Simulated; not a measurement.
# BBr3: short molecular dynamics

This session takes BBr3 and sets out to follow short trajectories in a supercell.

Method: DFT PBEsol, scalar-relativistic, plane waves, PAW.

### Step 1. The starting structure

The structure is hexagonal, space group P6_3/m (No. 176). Conventional cell: a = 6.430 Å, b = 6.430 Å, c = 6.847 Å, α = 90.00°, β = 90.00°, γ = 120.00°. B (site symmetry -6) has 3 Br at 1.90 Å as nearest neighbours. Br (site symmetry m) has 1 B at 1.90 Å as nearest neighbours.

Structure file:

```
B Br
1.0
     6.43040    0.00000    0.00000
    -3.21520    5.56889    0.00000
     0.00000    0.00000    6.84660
B Br
2 6
Cartesian
  0.0000 3.7126 1.7116
  3.2152 1.8563 5.1349
  -0.8644 2.0223 1.7116
  4.2469 0.2626 5.1349
  1.8960 3.8092 1.7116
  4.0796 3.5466 5.1349
  -1.0317 5.3063 1.7116
  1.3192 1.7597 5.1349
```

The structure comes from the Crystallography Open Database.

### Step 2. A first look at the start

input.yaml

```yaml
crystal:
  lattice:
    - [6.4304001054, 0.0, 0.0]
    - [-3.2152000527, 5.5688898478, 0.0]
    - [0.0, 0.0, 6.8466]
  atoms:
    - { symbol: B, position: [0.3333333333, 0.6666666667, 0.25] }
    - { symbol: B, position: [0.6666666667, 0.3333333333, 0.75] }
    - { symbol: Br, position: [0.04715, 0.36314, 0.25] }
    - { symbol: Br, position: [0.68401, 0.04715, 0.75] }
    - { symbol: Br, position: [0.63686, 0.68401, 0.25] }
    - { symbol: Br, position: [0.95285, 0.63686, 0.75] }
    - { symbol: Br, position: [0.31599, 0.95285, 0.25] }
    - { symbol: Br, position: [0.36314, 0.31599, 0.75] }
basis:
  ecutwfc: 420
kpoints:
  mp_grid: { grid: [3, 3, 4] }
hamiltonian:
  xc: pbesol
scf:
  occupations: { method: gaussian, width: 0.1 }
output:
  forces: true
  stress: true
  eigenvalues: true
```

The run is started by

```bash
dft run input.yaml --threads 4 --pin off --max-ram 5120MiB --backend cpu --events-out ev --progress --plain --runs-dir out
```

The log of the run, shortened:

```text
[...]
SCF converged after 6 iterations
Free energy (F): -16727.852484 eV
[...]
E sigma→0 (E₀):  -16727.852484 eV
Fermi energy:    2.479849 eV
[...]
--- Forces (eV/Å), atoms counted from 1 ---
  atom   1  B     -0.00000000     0.00000000     0.00000000
  atom   2  B      0.00000000    -0.00000000     0.00000000
  atom   3  Br     0.01758542     0.00868303     0.00000000
  atom   4  Br     0.00127298     0.01957094     0.00000000
  atom   5  Br    -0.01631244     0.01088790     0.00000000
  atom   6  Br    -0.01758542    -0.00868303     0.00000000
  atom   7  Br    -0.00127298    -0.01957094     0.00000000
  atom   8  Br     0.01631244    -0.01088790     0.00000000
[...]
--- Stress (GPa, compression-positive) ---
        0.180576       0.000000       0.000000
       -0.000000       0.180576       0.000000
        0.000000       0.000000       0.249618
  P = ⅓ Tr σ = 0.2036 GPa (2.036 kbar)
--- Band table (eV; the first three rows and the last of 9) ---
[...]
```

Run time: 1.6 s. Hardware: 4 threads of an x86-64 CPU, shared host; peak memory 0.62 GiB.

The cell is taken as given, not relaxed at this level.

### Step 3. Reference: the perfect supercell

input.yaml

```yaml
crystal:
  lattice:
    - [6.4304001054, 0.0, 0.0]
    - [0.0, 0.0, 6.8466]
    - [0.0, -11.1377796956, 0.0]
  atoms:
    - { symbol: B, position: [0.5, 0.25, 0.1666666667] }
    - { symbol: B, position: [1.0, 0.25, 0.6666666667] }
    - { symbol: B, position: [0.0, 0.75, 0.3333333333] }
    - { symbol: B, position: [0.5, 0.75, 0.8333333333] }
    - { symbol: Br, position: [0.36558, 0.25, 0.31843] }
    - { symbol: Br, position: [0.86558, 0.25, 0.81843] }
    - { symbol: Br, position: [0.160435, 0.75, 0.476425] }
    - { symbol: Br, position: [0.660435, 0.75, 0.976425] }
    - { symbol: Br, position: [0.794855, 0.25, 0.157995] }
    - { symbol: Br, position: [0.294855, 0.25, 0.657995] }
    - { symbol: Br, position: [0.13442, 0.75, 0.18157] }
    - { symbol: Br, position: [0.63442, 0.75, 0.68157] }
    - { symbol: Br, position: [0.339565, 0.25, 0.023575] }
    - { symbol: Br, position: [0.839565, 0.25, 0.523575] }
    - { symbol: Br, position: [0.705145, 0.75, 0.342005] }
    - { symbol: Br, position: [0.205145, 0.75, 0.842005] }
  symmetry: { detect: false }
basis:
  ecutwfc: 420
kpoints:
  mp_grid: { grid: [2, 2, 1], shift: [0.5, 0.5, 0.0] }
hamiltonian:
  xc: pbesol
scf:
  occupations: { method: gaussian, width: 0.1 }
output:
  forces: true
  stress: true
  eigenvalues: true
```

The run is started by

```bash
dft run input.yaml --threads 4 --pin off --max-ram 5120MiB --backend cpu --events-out ev --progress --plain --runs-dir out
```

The log of the run, shortened:

```text
Warning: RAYON_NUM_THREADS=4 ignored (pool sized by the plan → 4); use --threads N
[...]
Pseudopotentials: kind: paw
Pseudopotential: B, paw, valence charge 3, recommended cutoff 420 eV (normal), B.paw
Pseudopotential: Br, paw, valence charge 7, recommended cutoff 420 eV (normal), Br.paw
Functional definition: PBEsol
[...]
Crystal: 16 atoms, lattice volume = 490.356 Å³
Basis set: ecut = 420 eV, 9599 PW (Γ), exchange–correlation on 90×96×150 points (8 copies of the dense FFT grid, shifted against one another)
Bands: 64, of which v1, the nominal top of the filled ones, is band 48 counted from 1 (47 counted from 0)
Symmetry: 1 space group operations
k-points: 2 of 4 (time reversal used)
[...]
SCF iter   1: F=—  HF=-33455.632488 eV  |F-HF|=—  |Δ(HF+E_count)|=         —  Δρ=1.89e-3  dr2=1.64e-2  ethr=1.77e-3  ⟨swp⟩=8.0  Hψ=725  notcnv=0  defer=4
[...]
SCF iter   7: F=-33455.631123 eV  HF=-33455.631123 eV  |F-HF|=6.27e-9  |Δ(HF+E_count)|=   1.08e-7  Δρ=1.46e-6  dr2=2.06e-8  ethr=1.04e-10  ⟨swp⟩=11.0  Hψ=566  notcnv=0
[...]
SCF converged after 7 iterations
Free energy (F): -33455.631123 eV
[...]
E sigma→0 (E₀):  -33455.631123 eV
Fermi energy:    2.535201 eV
[...]
--- Forces (eV/Å), atoms counted from 1 ---
  atom   1  B     -0.01425569    -0.01050035    -0.00000025
  atom   2  B     -0.01425907    -0.01048727    -0.00000036
  atom   3  B      0.01424058     0.01049321     0.00000007
  atom   4  B      0.01426896     0.01049163    -0.00000004
  atom   5  Br     0.04842421     0.04360839     0.00000011
  atom   6  Br     0.04845693     0.04367495    -0.00000004
  atom   7  Br    -0.00082851     0.04940582    -0.00000007
  atom   8  Br    -0.00084741     0.04942363     0.00000002
[...]
--- Stress (GPa, compression-positive) ---
        0.056038      -0.003083       0.000000
       -0.003083       0.507396      -0.000000
        0.000000      -0.000000       0.258206
  P = ⅓ Tr σ = 0.2739 GPa (2.739 kbar)
--- Band table (eV) ---
[...]
```

It took 2.3 s on 4 threads of an x86-64 CPU, shared host; peak memory 0.67 GiB.

### Step 4. A trajectory at 2600 K

47 steps of 1.5 fs with a Langevin thermostat, velocities drawn for 2600 K, at 1.10 times the reference volume.

input.yaml, as its differences from that of step 3:

```diff
@@ -2,5 +2,5 @@
   lattice:
-    - [6.4304001054, 0.0, 0.0]
-    - [0.0, 0.0, 6.8466]
-    - [0.0, -11.1377796956, 0.0]
+    - [6.6379741632, 0.0, 0.0]
+    - [0.0, 0.0, 7.0676090385]
+    - [0.0, -11.4973085101, 0.0]
   atoms:
@@ -22,3 +22,2 @@
     - { symbol: Br, position: [0.205145, 0.75, 0.842005] }
-  symmetry: { detect: false }
 basis:
@@ -30,3 +29,5 @@
 scf:
-  occupations: { method: gaussian, width: 0.1 }
+  occupations: { method: fermi_dirac, width: 0.2241 }
+  lower_state_search: "off"
+  convergence: { dr2_threshold: 1.0e-07 }
 output:
@@ -34,2 +35,9 @@
   stress: true
-  eigenvalues: true
+md:
+  timestep: 1.5
+  n_steps: 47
+  ensemble: nvt_langevin
+  temperature: 2600.0
+  initial_velocities: maxwell_boltzmann
+  seed: 16882
+  friction: 0.02
```

The run is started by

```bash
dft run input.yaml --threads 4 --pin off --max-ram 5120MiB --backend cpu --events-out ev --progress --plain --runs-dir out
```

The log of the run, shortened:

```text
Warning: md: disabling space-group detection — thermal motion breaks the input geometry's symmetry, so no spatial operation reduces the k-mesh or symmetrises the density; time reversal is kept, so that k and −k are solved as one point where they differ and the mesh holds both, and exact [...]
Warning: output.stress: scf.convergence.dr2_threshold = 1e-7 eV (the SCF's general default) is looser than the 1.6e-9 eV advised for a printed stress (1e-10 eV for each atom of the cell: 16). What an SCF threshold leaves in a stress goes as its square root, and in the free energy as the [...]
Warning: RAYON_NUM_THREADS=4 ignored (pool sized by the plan → 4); use --threads N
band count auto-derived: 70, from the close of a first SCF at 64 (N_el = 96.0; filled up to band 48; 64 by the electrons, moments and atoms)
[...]
[... 4 set-up lines as earlier in the session ...]
[...]
Crystal: 16 atoms, lattice volume = 539.392 Å³
Basis set: ecut = 420 eV, 10523 PW (Γ), exchange–correlation on 90×96×160 points (8 copies of the dense FFT grid, shifted against one another)
Bands: 64, of which v1, the nominal top of the filled ones, is band 48 counted from 1 (47 counted from 0)
[... 1 set-up line as earlier in the session ...]
k-points: 2 of 4 (time reversal used)
[...]
SCF iter   1: F=—  HF=-33455.218039 eV  |F-HF|=—  |Δ(HF+E_count)|=         —  Δρ=1.71e-3  dr2=1.28e-2  ethr=1.77e-3  ⟨swp⟩=9.0  Hψ=710  notcnv=0
[...]
SCF 1, on 64 bands, converged in 6 iterations: F = -33455.218787 eV; the run's SCF on all bands comes behind
Bands: 70, of which v1, the nominal top of the filled ones, is band 48 counted from 1 (47 counted from 0)
[...]
NSCF: frozen V_eff on 2 k-points
md step     0: t =     0.00 fs  T =  2437.5 K  F+E_penalty+E_count = -33455.21878742 eV  E_kin = 5.041140 eV  P_inst = -1.7186 GPa  (9 SCF iters)
[...]
md step     1: t =     1.50 fs  T =  2188.6 K  F+E_penalty+E_count = -33455.12850035 eV  E_kin = 4.526474 eV  P_inst = -1.8794 GPa  (7 SCF iters)
[...]
SCF iter   7: F=-33454.953271 eV  HF=-33454.953271 eV  |F-HF|=2.43e-8  |Δ(HF+E_count)|=   7.27e-7  Δρ=2.36e-6  dr2=6.82e-8  ethr=1.04e-10  ⟨swp⟩=5.0  Hψ=508  notcnv=0
[...]
```

### Step 5. More of the same log: dynamics (nvt_langevin) at 2600 K, volume x 1.1

The log, continued, shortened:

```text
md step     2: t =     3.00 fs  T =  2120.9 K  F+E_penalty+E_count = -33454.95327149 eV  E_kin = 4.386287 eV  P_inst = -1.8768 GPa  (7 SCF iters)
[...]
md step    13: t =    19.50 fs  T =  2049.5 K  F+E_penalty+E_count = -33453.10067405 eV  E_kin = 4.238751 eV  P_inst = -2.0007 GPa  (6 SCF iters)
[...]
md step    24: t =    36.00 fs  T =  2583.7 K  F+E_penalty+E_count = -33454.26896673 eV  E_kin = 5.343466 eV  P_inst = -0.1519 GPa  (6 SCF iters)
[...]
md step    35: t =    52.50 fs  T =  2334.3 K  F+E_penalty+E_count = -33453.58488883 eV  E_kin = 4.827717 eV  P_inst = 1.8275 GPa  (6 SCF iters)
[...]
md step    46: t =    69.00 fs  T =  1727.0 K  F+E_penalty+E_count = -33453.08575335 eV  E_kin = 3.571748 eV  P_inst = 0.8114 GPa  (6 SCF iters)
[...]
Free energy (F): -33453.149375 eV
[...]
E sigma→0 (E₀):  -33453.136161 eV
Entropy (-TS):   -0.026429 eV (-1.652 meV/atom)
Fermi energy:    1.776487 eV
[...]
--- Forces (eV/Å), atoms counted from 1 ---
  atom   1  B     -1.23699090    -1.41115122    -0.38157467
  atom   2  B     -1.42989776    -1.14930741     1.48356466
  atom   3  B      2.59695616    -1.47568290     1.94912993
  atom   4  B     -1.10396155     2.97915897     1.43998308
  atom   5  Br    -0.35619273     1.29204231     0.12605245
  atom   6  Br    -1.09500167    -0.38359114    -0.47512880
  atom   7  Br    -0.06664439     1.48233215    -0.80822007
  atom   8  Br     0.77840005    -1.43748605    -0.27531103
[...]
--- Stress (GPa, compression-positive) ---
        2.021962       0.562271      -0.343183
        0.562271      -1.492651       0.047450
       -0.343183       0.047450      -0.320994
  P = ⅓ Tr σ = 0.0694 GPa (0.694 kbar)
--- Band table (eV) ---
[...]
--- MD trajectory: 47 steps, t = 0.0 → 70.5 fs ---
  final state: T = 1969.1 K   F+E_penalty+E_count = -33453.14937515 eV   E_kin = 4.072382 eV
```

Wall time 1.8 min (4 threads of an x86-64 CPU, shared host); peak memory 0.81 GiB.

### Step 6. The trajectory in numbers

Every 2 steps (energy changes from step 0; pressure with its kinetic part):

```csv
time (fs),T (K),potential (meV/atom),pressure (GPa)
0.0,2438,0.0,-1.7
3.0,2121,16.6,-1.9
6.0,2339,52.6,-1.7
9.0,1950,93.9,-1.8
12.0,1697,119.8,-1.9
15.0,1794,126.9,-2.0
18.0,1796,131.9,-2.1
21.0,2072,130.6,-1.9
24.0,1822,124.4,-1.8
27.0,1764,121.4,-1.4
30.0,1942,116.4,-0.9
33.0,1991,93.8,-0.6
36.0,2584,59.4,-0.2
39.0,2764,35.2,0.2
42.0,2989,32.1,0.8
45.0,2718,47.8,1.3
48.0,2334,74.2,1.6
51.0,2347,94.8,1.8
54.0,2231,109.1,1.8
57.0,1898,124.7,1.6
60.0,1489,144.3,1.4
63.0,1572,153.6,1.3
66.0,1784,148.7,1.1
69.0,1727,133.3,0.8
```

Positions and forces at chosen times:

```xyz
16
Lattice="6.638 0.000 0.000 0.000 0.000 7.068 0.000 -11.497 0.000" Properties=species:S:1:pos:R:3:forces:R:3 pbc="T T T" time_fs=46.5 T_K=2479
B     3.125   -1.804    2.017    0.967    2.038   -1.123
B     6.477   -7.710    1.755    1.727    1.162   -0.262
B    -0.033   -3.844    5.312   -1.706   -0.252    0.299
B     3.411   -9.582    4.993   -1.273   -4.295    0.798
Br    2.540   -3.519    1.923   -1.175   -1.545    0.199
Br    5.922   -9.443    1.637   -1.081   -1.153    0.037
Br    0.772   -5.470    5.554    1.206   -1.554    0.055
Br    4.611  -11.225    5.035   -0.933    1.456   -0.273
Br    5.103   -1.761    1.894   -0.893    0.691    0.243
Br    1.807   -7.573    1.533   -0.714    0.384    0.221
Br    0.993   -2.313    5.360   -0.023    0.982   -0.153
Br    3.943   -7.935    5.276    1.400    2.972    0.070
Br    1.930   -0.228    1.656    1.221   -1.325    0.593
Br    5.454   -6.123    1.946    0.014   -0.333    0.016
Br    4.652   -4.096    5.306    0.492    0.859   -0.168
Br    1.494   -9.936    5.320    0.771   -0.086   -0.553
16
Lattice="6.638 0.000 0.000 0.000 0.000 7.068 0.000 -11.497 0.000" Properties=species:S:1:pos:R:3:forces:R:3 pbc="T T T" time_fs=70.5 T_K=1969
B     3.168   -1.678    1.940   -1.237   -1.411   -0.382
B     6.516   -7.561    1.419   -1.430   -1.149    1.484
B    -0.281   -3.851    5.138    2.597   -1.476    1.949
B     3.349   -9.881    4.974   -1.104    2.979    1.440
Br    2.554   -3.606    1.815   -0.356    1.292    0.126
Br    5.953   -9.389    1.715   -1.095   -0.384   -0.475
Br    0.595   -5.711    5.620   -0.067    1.482   -0.808
Br    4.652  -11.128    5.038    0.778   -1.437   -0.275
Br    5.044   -1.780    1.991    0.376    1.003    0.035
Br    1.673   -7.592    1.430    2.826    0.995   -0.542
Br    1.016   -2.382    5.494   -1.515   -0.841   -0.748
Br    3.886   -7.990    5.304    0.428   -0.525   -0.584
Br    1.850   -0.224    1.834    1.303   -0.998    0.163
Br    5.417   -6.209    2.098   -0.348    0.570   -0.437
Br    4.551   -4.151    5.290   -1.050    0.905   -0.428
Br    1.476   -9.876    5.375   -0.106   -1.006   -0.517
```

Pair distribution functions g(r) over the second half, up to half the cell's height:

```csv
r (Å),B-Br,Br-Br
1.55,0.0,0.0
1.65,0.6,0.0
1.75,3.4,0.0
1.85,9.8,0.0
1.95,10.1,0.0
2.05,5.5,0.0
2.15,0.1,0.0
2.25,0.0,0.0
2.35,0.0,0.0
2.45,0.0,0.0
2.55,0.0,0.0
2.65,0.0,0.0
2.75,0.0,0.0
2.85,0.0,0.0
2.95,0.0,0.1
3.05,0.0,1.3
3.15,0.0,1.1
3.25,0.0,1.2
```

### Step 7. The last frame on a finer mesh

input.yaml

```yaml
crystal:
  lattice:
    - [6.6379741632, 0.0, 0.0]
    - [0.0, 0.0, 7.0676090385]
    - [0.0, -11.4973085101, 0.0]
  atoms:
    - { symbol: B, position: [0.4772117653, 0.2744239952, 0.1459200491] }
    - { symbol: B, position: [0.9815995794, 0.2007383317, 0.6575977429] }
    - { symbol: B, position: [0.9576847143, 0.7269324099, 0.3349094056] }
    - { symbol: B, position: [0.5044634386, 0.7037379913, 0.859398022] }
    - { symbol: Br, position: [0.3847962592, 0.2567473293, 0.3136589253] }
    - { symbol: Br, position: [0.8968374723, 0.2427146814, 0.8166160685] }
    - { symbol: Br, position: [0.0895743382, 0.7951577901, 0.496701974] }
    - { symbol: Br, position: [0.7008522654, 0.7128054264, 0.9678559644] }
    - { symbol: Br, position: [0.7598527395, 0.2816750054, 0.1548449269] }
    - { symbol: Br, position: [0.2520757081, 0.2023954856, 0.6603399094] }
    - { symbol: Br, position: [0.153096914, 0.7773800462, 0.2072048953] }
    - { symbol: Br, position: [0.5853749003, 0.7505023357, 0.6949399325] }
    - { symbol: Br, position: [0.278764437, 0.2594993857, 0.0195244811] }
    - { symbol: Br, position: [0.8160545944, 0.2969065876, 0.5400526778] }
    - { symbol: Br, position: [0.6855884326, 0.7484156088, 0.3610493664] }
    - { symbol: Br, position: [0.2223950452, 0.7604850156, 0.8589873426] }
basis:
  ecutwfc: 420
kpoints:
  mp_grid: { grid: [4, 4, 2] }
hamiltonian:
  xc: pbesol
scf:
  occupations: { method: fermi_dirac, width: 0.2241 }
output:
  forces: true
  stress: true
  eigenvalues: true
  populations: true
  write_density: true
  write_potential: true
  elf: true
  volumetric_format: npy
```

The run is started by

```bash
dft run input.yaml --threads 4 --pin off --max-ram 5120MiB --backend cpu --events-out ev --progress --plain --runs-dir out
```

The log of the run, shortened:

```text
Warning: RAYON_NUM_THREADS=4 ignored (pool sized by the plan → 4); use --threads N
band count auto-derived: 70 (N_el = 96.0; filled up to band 48; 64 by the electrons, moments and atoms)
[...]
[... 4 set-up lines as earlier in the session ...]
[...]
Crystal: 16 atoms, lattice volume = 539.392 Å³
Basis set: ecut = 420 eV, 10523 PW (Γ), exchange–correlation on 90×96×160 points (8 copies of the dense FFT grid, shifted against one another)
Bands: 70, of which v1, the nominal top of the filled ones, is band 48 counted from 1 (47 counted from 0)
[... 1 set-up line as earlier in the session ...]
Space group: P1 (ITA 1), of the structure as read, at distance tolerance 8.1e-5 Å
k-points: 20 of 32 (time reversal used)
[...]
  atom   4  B     -1.11247292     2.96624018     1.43755483
  atom   5  Br    -0.37694742     1.27561515     0.12327483
  atom   6  Br    -1.12321512    -0.39490156    -0.46533801
  atom   7  Br    -0.05608439     1.45856718    -0.80748708
  atom   8  Br     0.76519860    -1.44808412    -0.27698904
[...]
--- Stress (GPa, compression-positive) ---
        2.071675       0.569151      -0.339115
        0.569152      -1.622463       0.048197
       -0.339115       0.048197      -0.318792
  P = ⅓ Tr σ = 0.0435 GPa (0.435 kbar)
--- Band table (eV; the first three rows and the last of 20) ---
[...]
--- Löwdin populations: 16 sites ---
  site symbol       q [e]
     0      B      3.1526
     1      B      3.2213
     2      B      3.1319
     3      B      3.1895
     4     Br      6.9827
     5     Br      6.9569
     6     Br      7.0448
     7     Br      6.7581
     8     Br      6.8281
     9     Br      6.7793
    10     Br      6.8986
    11     Br      6.9795
    12     Br      6.8693
    13     Br      6.8399
    14     Br      6.7509
    15     Br      6.8824
  spilling = 0.007646 (of n_electrons = 96.000000)
```

It took 22 s on 4 threads of an x86-64 CPU, shared host; peak memory 1.4 GiB.

Per atom:

```csv
atom,Löwdin electrons
B1,3.15
B2,3.22
B3,3.13
B4,3.19
Br5,6.98
Br6,6.96
Br7,7.04
Br8,6.76
Br9,6.83
Br10,6.78
Br11,6.90
Br12,6.98
Br13,6.87
Br14,6.84
Br15,6.75
Br16,6.88
```

The Löwdin counts miss 0.73 of the 96 electrons, which the atomic orbitals do not span, so they are no charges.

Density in a lattice plane of the grid's cell (edges 6.64 and 11.50 Å, at 0.257 of the third edge), which holds B and Br.

Ten even steps from ' ' (0.01 e/Å³) to '@' (1.22 e/Å³):
```
    ..++##++..              
::      ..            ..====
%%::                ..######
@@::                ::%%++==
++::..----..        ..--##@@
====**@@@@++..        ..--++
==**%%######..        ::--++
==::==####--      ..==%%@@%%
::    ....        ::%%****##
..                ..**@@@@**
                    ..----..
        ::----..            
      ::%%##%%##..          
      --@@--++%%::          
      ..==%%%%++....::--..  
        ..--++++--**@@@@**..
        ..--==--##@@++==%%::
    ..==******====++%%@@**..
  ..++@@++@@++..  ....::..  
  ..++##--@@==              
```
Columns run along the first of these edges and rows up along the second, over one cell in 14 and 20 even steps from the bottom left corner. Atoms in the plane (fractional): B at (0.48, 0.15), Br at (0.38, 0.31), Br at (0.90, 0.82), Br at (0.28, 0.02).

ELF in the same plane.

Ten even steps from '0' (0.00) to '9' (0.93):
```
10589984000022
83037751015788
98100000059933
86013200069910
72389840026888
55878960000157
18833970024465
65799960189889
51278720499118
71000000289789
60000221027999
00157898400354
00699259810000
01799019601430
00378787238985
10013786587797
10123520890077
02898884788997
06970684248982
05930684001100
```
Columns run along the first of these edges and rows up along the second, over one cell in 14 and 20 even steps from the bottom left corner. Atoms in the plane (fractional): B at (0.48, 0.15), Br at (0.38, 0.31), Br at (0.90, 0.82), Br at (0.28, 0.02).

Both are smooth fields of the valence electrons: close to the nuclei they are not physical.

The highest ELF values outside the cores: 0.94 beside Br, off the lines to its neighbours, 0.9 Å from Br; 0.89 on the B–Br line, 0.7 Å from B; 0.88 on the Br–B line, 0.9 Å from Br.

Against the trajectory's mesh the free energy moves by -1.7 meV/atom and the forces by up to 0.033 eV/Å.

### Step 8. Summary of results

| quantity | value |
| --- | --- |
| mean temperature, second half (2600 K run) | 2191 K, spread 478 K |
| mean pressure, second half (2600 K run) | 1.2 GPa |
| mean potential energy above the perfect cell (2600 K run) | 123 meV/atom |
| mean square move, first to last frame (2600 K run) | B 0.13, Br 0.12 Å² |

What this shows: Over the second half of the 2600 K run the temperature averages 2191 K, with a standard deviation of 478 K. Among the stored frames no atom gets farther than 0.5 Å from its first place (drift of the whole removed), against a shortest distance of 1.96 Å, so within this short run the atoms stay near their sites. The coarse mesh of the trajectory leaves force errors of up to 0.03 eV/Å. The trajectories are far too short for converged averages.
